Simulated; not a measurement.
# W3N: the cost of one run

Computed with an electronic-structure code (DFT LDA, scalar-relativistic, plane waves, PAW, unless a step's input says otherwise).

5 further runs of the same task are left out: 1 that didn't finish, 4 set aside as unsound or not needed.

### Step 1. The system as given

Symmetry: Fm-3m, No. 225, cubic system. Conventional cell: a = 3.973 Å, b = 3.973 Å, c = 3.973 Å, α = 90.00°, β = 90.00°, γ = 90.00°. W (site symmetry m-3m) is surrounded by 12 W at 2.81 Å.

Coordinates:

```cif
data_structure
_symmetry_space_group_name_H-M 'P 1'
_symmetry_Int_Tables_number 1
_cell_length_a 2.8093
_cell_length_b 2.8093
_cell_length_c 2.8093
_cell_angle_alpha 60.000
_cell_angle_beta 60.000
_cell_angle_gamma 60.000
_cell_volume 15.68
loop_
_atom_site_label
_atom_site_type_symbol
_atom_site_fract_x
_atom_site_fract_y
_atom_site_fract_z
_atom_site_occupancy
W1 W 0.00000 0.00000 0.00000 1
```

This cell was relaxed beforehand with the same method: volume 15.68 Å³/atom, gap on the mesh none (metal).

### Step 4. The grid

Atoms count from 1 in the order of the input.

N is moved over the surface cell; relaxed at each place: the height of the adsorbate's atoms; substrate rigid; the origin of the map has the adsorbate above W3.

First coordinate, position of N4 along the first surface vector, from above W3: 6 values from 0.000 to 0.833, periodic. Second coordinate, position of N4 along the second surface vector, from above W3: 6 values from 0.000 to 0.833, periodic.

Relaxed at each point: the height of the adsorbate's atoms; substrate rigid. Points are written as (first, second).

The two vectors of the plane (Å): (2.809, 0.000, 0.000); (-1.405, 2.433, 0.000).

(The set-up runs are not shown.)

### Step 5. Point (0/6, 0/6) of the map's two axes

Contents of input.yaml:

```yaml
crystal:
  lattice:
    - [2.8093052383, 0.0, 0.0]
    - [-1.4046526191, 2.4329297033, 0.0]
    - [0.0, 0.0, 20.1150044621]
  atoms:
    - { symbol: W, position: [0.6666666667, 0.3333333333, 0.1988565306] }
    - { symbol: W, position: [0.3333333333, 0.6666666667, 0.3135708647] }
    - { symbol: W, position: [0.0, 0.0, 0.4282874746] }
    - { symbol: "N", position: [0.0, 0.0, 0.544618545] }
basis:
  ecutwfc: 420
kpoints:
  mp_grid: { grid: [12, 12, 1] }
hamiltonian:
  xc: lda
  pseudopotentials: { kind: paw, paw: { folder: soft_1 } }
scf:
  occupations: { method: gaussian, width: 0.1 }
output:
  forces: true
  eigenvalues: true
relax:
  adjacent_minimum: "off"
  f_tol: 0.025
  max_steps: 16
  constraints: [{ sites: [0, 1, 2] }, { sites: [3], fix: xy }]
efield:
  axis: 3
  dipole_correction: true
  ramp_width: 0.04
```

Launch:

```bash
$ dft run input.yaml --threads 1 --pin off --max-ram 3072MiB --backend cpu --events-out ev --progress --plain --runs-dir out
```

Q: Estimate wall time and peak memory on 1 thread of Arm Neoverse V1, shared host.

About 64 s, with a peak of 0.34 GiB.
